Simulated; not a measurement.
# Br: single points about a listed cell, part 2 of 2

How do energy, forces, pressure and gap of Br change under moves of single atoms, swapped elements, distortions that keep the symmetry? Each case is one self-consistent run.

DFT PBEsol, scalar-relativistic, plane waves, PAW. The steps go on from the part before.

## Step 5: A change within the space group

The change: strain xx, yy, zz, yz, xz, xy = -0.8, -0.8, +8.2, +0.0, +0.0, +0.0 %.

Input file input.yaml:

```yaml
crystal:
  lattice:
    - [-1.4121180063, 1.4121180063, 3.8709095695]
    - [1.4121180063, -1.4121180063, 3.8709095695]
    - [1.4121180063, 1.4121180063, -3.8709095695]
  atoms:
    - { symbol: Br, position: [0.0, 0.0, 0.0] }
basis:
  ecutwfc: 420
kpoints:
  mp_grid: { grid: [20, 20, 20] }
hamiltonian:
  xc: pbesol
scf:
  occupations: { method: gaussian, width: 0.1 }
output:
  forces: true
  stress: true
  eigenvalues: true
```

The program printed:

```text
Warning: RAYON_NUM_THREADS=1 ignored (pool sized by the plan → 1); use --threads N
basis.fft_grid_basis auto: the FFT boxes are laid along the combinations [[1, 0, 1], [0, 1, 1], [0, 0, 1]] of the cell's own vectors, 2.824, 2.824 and 4.356 Å long. The dense box has 20×20×30 points. Along the cell's own vectors, as sized, it would have 30×30×30, 2.25 times as many. Of the 16 symmetry operations that the crystal satisfies within crystal.symmetry.tolerance (time reversal apart; of a slab, those that keep its plane) the dense box along the cell's own vectors carries 16, and the one as laid loses 12 of those. basis.fft_grid_basis: typed keeps the cell's own vectors: state it where this run's energies or levels are differenced outside the engine with another run's, or held beside a run that keeps those vectors.
Engine: dft, aarch64-unknown-linux-gnu
Pseudopotentials: kind: paw
Pseudopotential: Br, paw, valence charge 7, recommended cutoff 420 eV (normal), Br.paw
Functional definition: PBEsol
  exchange = pbesol_x
  correlation = pbesol_c
Crystal: 1 atoms, lattice volume = 30.876 Å³
Basis set: ecut = 420 eV, 609 PW (Γ), FFT grids on a1+a3, a2+a3, a3, exchange–correlation on 40×40×60 points (8 copies of the dense FFT grid, shifted against one another)
Bands: 8, of which v1, the nominal top of the filled ones, is band 4 counted from 1 (3 counted from 0)
Symmetry: 16 space group operations
Space group: I4/mmm (ITA 139), of the structure as read, at distance tolerance 3.1e-5 Å
k-points: 641 of 8000
Non-local potential: Br, projectors of the file, l = 0: 2, l = 1: 2, l = 2: 2
PAW form: soft (Blöchl's): semilocal exchange-correlation on the pseudo side does not see the compensation charge
PAW frozen core: Br, regenerated for the run's functional, and the local potential with it (the file was generated under x = pbe(κ = 0.804, μ = 0.2195149727645171), c = pbe(β = 0.06672455060314922))
PAW one-centre angular grid: Br, 110 points (default); XC on 64 Gauss nodes
Initial density: superposition of atomic densities (neutral atoms: chi_scale 0, normalization atom), corrected by the library's trained network
Initial wavefunctions: pseudopotential atomic-orbital guess
Functional: x = pbesol(κ = 0.804, μ = 0.12345679012345678), c = pbesol(β = 0.046)
SCF iter   1: F=—  HF=-2736.330410 eV  |F-HF|=—  |Δ(HF+E_count)|=         —  Δρ=1.59e-3  dr2=7.04e-4  ethr=1.77e-3  ⟨swp⟩=7.4  Hψ=46104  notcnv=0
preconditioner: auto → none  [metal: Δε(μ)=0.015 eV  Ē_g=15.884 eV  σ=0.100 eV  W_gap=0.09  n_scr=2 (ndim 8)  ℏωp=17.7 eV  f_vac=0.000  D(μ)=0.71/eV (n_scr^D=2)  sad-step TF]
SCF iter   2: F=—  HF=-2736.330270 eV  |F-HF|=—  |Δ(HF+E_count)|=   1.40e-4  Δρ=1.29e-3  dr2=5.26e-4  ethr=1.01e-5  ⟨swp⟩=2.3  Hψ=12018  notcnv=0
SCF iter   3: F=—  HF=-2736.330230 eV  |F-HF|=—  |Δ(HF+E_count)|=   4.04e-5  Δρ=3.60e-4  dr2=4.13e-5  ethr=7.51e-6  ⟨swp⟩=2.4  Hψ=7122  notcnv=0
SCF iter   4: F=—  HF=-2736.330259 eV  |F-HF|=—  |Δ(HF+E_count)|=   2.89e-5  Δρ=4.00e-4  dr2=4.54e-5  ethr=5.91e-7  ⟨swp⟩=2.9  Hψ=7300  notcnv=0
SCF iter   5: F=—  HF=-2736.330250 eV  |F-HF|=—  |Δ(HF+E_count)|=   8.81e-6  Δρ=2.27e-4  dr2=1.71e-5  ethr=5.91e-7  ⟨swp⟩=2.0  Hψ=7098  notcnv=0
SCF iter   6: F=—  HF=-2736.330244 eV  |F-HF|=—  |Δ(HF+E_count)|=   5.64e-6  Δρ=1.10e-4  dr2=3.98e-6  ethr=2.45e-7  ⟨swp⟩=1.1  Hψ=4992  notcnv=0
SCF iter   7: F=—  HF=-2736.330243 eV  |F-HF|=—  |Δ(HF+E_count)|=   1.64e-6  Δρ=2.37e-5  dr2=1.97e-7  ethr=5.69e-8  ⟨swp⟩=2.0  Hψ=6937  notcnv=0
SCF iter   8: F=-2736.330242 eV  HF=-2736.330242 eV  |F-HF|=1.07e-8  |Δ(HF+E_count)|=   7.99e-8  Δρ=7.06e-6  dr2=1.80e-8  ethr=1.43e-9  ⟨swp⟩=6.9  Hψ=24651  notcnv=0
SCF 1 converged in 8 iterations: F = -2736.330242 eV  dr2 = 1.80e-8
SCF converged after 8 iterations
Free energy (F): -2736.330242 eV
Harris-Foulkes:  -2736.330242 eV  (|F-HF|=1.07e-8)
Internal energy: -2736.326687 eV  (E = F + TS)
E sigma→0 (E₀):  -2736.328465 eV
Entropy (-TS):   -0.003556 eV (-3.556 meV/atom)
Fermi energy:    3.043975 eV
--- Per-component energies (eV) ---
  E_band       = -22.594498
  E_kinetic    = 131.276933
  E_local      = -223.621991  (includes V_loc(G=0)·N_el)
  E_nonlocal   = 70.555602
  E_hartree    = 56.500473
  E_xc         = -259.737929
  E_vxc        = -101.679538  (∫ρ·V_xc dr)
  E_paw        = -2203.300327  (= ΣΔE_a)
  E_vpaw       = -12.127145  (= ΣTr[D̂ρ^β])
  E_aug_tail   = 0.000000  (compensation charges beyond the density's cutoff)
  E_ewald      = -308.091719
  E_core_change = 0.092270  (= ΣΔE_core)
  E_smearing   = -0.003556  (= −TS)
  E_closure    = -0.000000  (closes the sum)
  Σ components = -2736.330242   (vs F -2736.330242, Δ=0.00e0)
--- Forces (eV/Å), atoms counted from 1 ---
  atom   1  Br    -0.00000000    -0.00000000     0.00000000
  max |Σ_I F_I| component: 1.05e-31 eV/Å
--- Stress (GPa, compression-positive) ---
       -0.531375      -0.000000       0.000000
       -0.000000      -0.531375      -0.000000
        0.000000       0.000000      -0.294292
  P = ⅓ Tr σ = -0.4523 GPa (-4.523 kbar)
--- Band table (eV; the first three rows and the last of 641) ---
  k-point 0: bands = ["-13.3442", "0.2229", "3.9966", "3.9966", "7.8214", "12.7095", "13.0984", "19.2064"]
  k-point 1: bands = ["-13.2828", "0.2747", "3.7191", "3.7351", "7.9496", "13.1217", "13.4691", "17.7040"]
  k-point 2: bands = ["-13.1010", "0.4262", "3.0318", "3.0751", "8.2870", "14.2313", "14.4515", "16.3178"]
  k-point 640: bands = ["-13.2133", "-1.3161", "3.9116", "3.9116", "12.3929", "12.4559", "13.2312", "17.7392"]
```

Wall time 8.1 s (1 thread of an Arm CPU, shared host); peak memory 0.42 GiB.

## Step 6: A single atom displaced

Against the listed cell: atom 1 (Br) moved by 0.15 Å.

Input file input.yaml:

```yaml
crystal:
  lattice:
    - [-1.423491705, 1.423491705, 3.57751737]
    - [1.423491705, -1.423491705, 3.57751737]
    - [1.423491705, 1.423491705, -3.57751737]
  atoms:
    - { symbol: Br, position: [0.0343798511, -0.0388415099, 0.0031050409] }
basis:
  ecutwfc: 420
kpoints:
  mp_grid: { grid: [18, 18, 18] }
hamiltonian:
  xc: pbesol
scf:
  occupations: { method: gaussian, width: 0.1 }
output:
  forces: true
  stress: true
  eigenvalues: true
  populations: true
```

The program printed:

```text
Warning: RAYON_NUM_THREADS=1 ignored (pool sized by the plan → 1); use --threads N
basis.fft_grid_basis auto: the FFT boxes are laid along the combinations [[1, 0, 1], [0, 1, 1], [0, 0, 1]] of the cell's own vectors, 2.847, 2.847 and 4.105 Å long. The dense box has 20×20×30 points. Along the cell's own vectors, as sized, it would have 30×30×30, 2.25 times as many. Of the 16 symmetry operations that the crystal satisfies within crystal.symmetry.tolerance (time reversal apart; of a slab, those that keep its plane) the dense box along the cell's own vectors carries 16, and the one as laid loses 12 of those. basis.fft_grid_basis: typed keeps the cell's own vectors: state it where this run's energies or levels are differenced outside the engine with another run's, or held beside a run that keeps those vectors.
[... 6 set-up lines as earlier in the session ...]
Crystal: 1 atoms, lattice volume = 28.997 Å³
Basis set: ecut = 420 eV, 575 PW (Γ), FFT grids on a1+a3, a2+a3, a3, exchange–correlation on 40×40×60 points (8 copies of the dense FFT grid, shifted against one another)
Bands: 8, of which v1, the nominal top of the filled ones, is band 4 counted from 1 (3 counted from 0)
[... 2 set-up lines as earlier in the session ...]
k-points: 480 of 5832
[... 7 set-up lines as earlier in the session ...]
SCF iter   1: F=—  HF=-2736.330745 eV  |F-HF|=—  |Δ(HF+E_count)|=         —  Δρ=1.95e-3  dr2=9.49e-4  ethr=1.77e-3  ⟨swp⟩=7.5  Hψ=34531  notcnv=0
preconditioner: auto → none  [metal: Δε(μ)=0.009 eV  Ē_g=16.043 eV  σ=0.100 eV  W_gap=0.05  n_scr=2 (ndim 8)  ℏωp=18.2 eV  f_vac=0.000  D(μ)=0.67/eV (n_scr^D=2)  sad-step TF]
SCF iter   2: F=—  HF=-2736.330594 eV  |F-HF|=—  |Δ(HF+E_count)|=   1.51e-4  Δρ=1.49e-3  dr2=6.22e-4  ethr=1.36e-5  ⟨swp⟩=2.3  Hψ=8827  notcnv=0
SCF iter   3: F=—  HF=-2736.330565 eV  |F-HF|=—  |Δ(HF+E_count)|=   2.92e-5  Δρ=3.66e-4  dr2=3.76e-5  ethr=8.89e-6  ⟨swp⟩=2.5  Hψ=5336  notcnv=0
SCF iter   4: F=—  HF=-2736.330583 eV  |F-HF|=—  |Δ(HF+E_count)|=   1.78e-5  Δρ=3.46e-4  dr2=2.90e-5  ethr=5.37e-7  ⟨swp⟩=1.9  Hψ=4709  notcnv=0
SCF iter   5: F=—  HF=-2736.330576 eV  |F-HF|=—  |Δ(HF+E_count)|=   6.20e-6  Δρ=1.69e-4  dr2=8.38e-6  ethr=4.14e-7  ⟨swp⟩=2.0  Hψ=5295  notcnv=0
SCF iter   6: F=—  HF=-2736.330573 eV  |F-HF|=—  |Δ(HF+E_count)|=   2.86e-6  Δρ=7.12e-5  dr2=1.50e-6  ethr=1.20e-7  ⟨swp⟩=1.9  Hψ=4925  notcnv=0
SCF iter   7: F=—  HF=-2736.330573 eV  |F-HF|=—  |Δ(HF+E_count)|=   5.73e-7  Δρ=1.87e-5  dr2=1.07e-7  ethr=2.15e-8  ⟨swp⟩=2.0  Hψ=5178  notcnv=0
SCF iter   8: F=-2736.330573 eV  HF=-2736.330573 eV  |F-HF|=7.23e-10  |Δ(HF+E_count)|=   4.34e-8  Δρ=1.98e-6  dr2=1.24e-9  ethr=1.43e-9  ⟨swp⟩=6.8  Hψ=16047  notcnv=0
SCF 1 converged in 8 iterations: F = -2736.330573 eV  dr2 = 1.24e-9
SCF converged after 8 iterations
Free energy (F): -2736.330573 eV
Harris-Foulkes:  -2736.330573 eV  (|F-HF|=7.23e-10)
Internal energy: -2736.327250 eV  (E = F + TS)
E sigma→0 (E₀):  -2736.328911 eV
Entropy (-TS):   -0.003323 eV (-3.323 meV/atom)
Fermi energy:    3.426885 eV
--- Per-component energies (eV) ---
  E_band       = -18.433452
  E_kinetic    = 131.102434
  E_local      = -202.594284  (includes V_loc(G=0)·N_el)
  E_nonlocal   = 70.498815
  E_hartree    = 48.143438
  E_xc         = -259.670767
  E_vxc        = -101.604426  (∫ρ·V_xc dr)
  E_paw        = -2203.292743  (= ΣΔE_a)
  E_vpaw       = -12.123102  (= ΣTr[D̂ρ^β])
  E_aug_tail   = 0.000000  (compensation charges beyond the density's cutoff)
  E_ewald      = -320.606414
  E_core_change = 0.092270  (= ΣΔE_core)
  E_smearing   = -0.003323  (= −TS)
  E_closure    = -0.000000  (closes the sum)
  Σ components = -2736.330573   (vs F -2736.330573, Δ=0.00e0)
--- Forces (eV/Å), atoms counted from 1 ---
  atom   1  Br     0.00000000    -0.00000000    -0.00000000
  max |Σ_I F_I| component: 1.42e-25 eV/Å
--- Stress (GPa, compression-positive) ---
       -1.802693      -0.000000       0.000000
       -0.000000      -1.802693      -0.000000
        0.000000      -0.000000       0.190921
  P = ⅓ Tr σ = -1.1382 GPa (-11.382 kbar)
--- Band table (eV; the first three rows and the last of 480) ---
  k-point 0: bands = ["-12.7345", "1.2617", "4.5028", "4.5028", "8.7929", "13.3744", "13.7736", "19.4668"]
  k-point 1: bands = ["-12.6609", "1.3156", "4.1719", "4.2026", "8.9637", "13.8565", "14.2024", "17.9255"]
  k-point 2: bands = ["-12.4436", "1.4710", "3.3788", "3.4629", "9.3916", "15.1392", "15.3250", "16.4944"]
  k-point 479: bands = ["-12.4874", "-0.9665", "4.3347", "4.3347", "12.7410", "12.8210", "15.1353", "20.7793"]
--- Löwdin populations: 1 site ---
  site symbol       q [e]
     0     Br      6.9712
  spilling = 0.004112 (of n_electrons = 7.000000)
```

Wall time 7.4 s (1 thread of an Arm CPU, shared host); peak memory 0.36 GiB.

By site:

```
atom  Löwdin electrons
 Br1              6.97
```

## Step 7: Results

This closing draws on all 2 parts.

```
step                                               case  energy (meV/atom)  pressure (GPa)  largest force (eV/Å)  gap on the mesh (eV)
   3  substitution of an element, cell strained: Br → I                n/a            -0.9                  0.00                  0.00
   4                            a single atom displaced               +0.0            -1.1                  0.00                  0.00
   5                    a change within the space group              +0.4*            -0.5                  0.00                  0.00
   6                            a single atom displaced               -0.0            -1.1                  0.00                  0.00
```

Energies are counted from step 4, with the smearing taken to zero; a star marks another k mesh, which can shift energies by itself, so starred rows don't rank against the others. Other atoms or functionals have another zero of energy (n/a). A gap of 0.00 means none on the mesh at this level.

With one atom in the cell, moving it shifts the whole crystal, so no force arises from that. The distorted cells of the listed formula and level show no gap on the mesh. The runs treat I without spin-orbit coupling. Spin polarisation is off in the runs that give these values; a magnetic solution could lie lower.
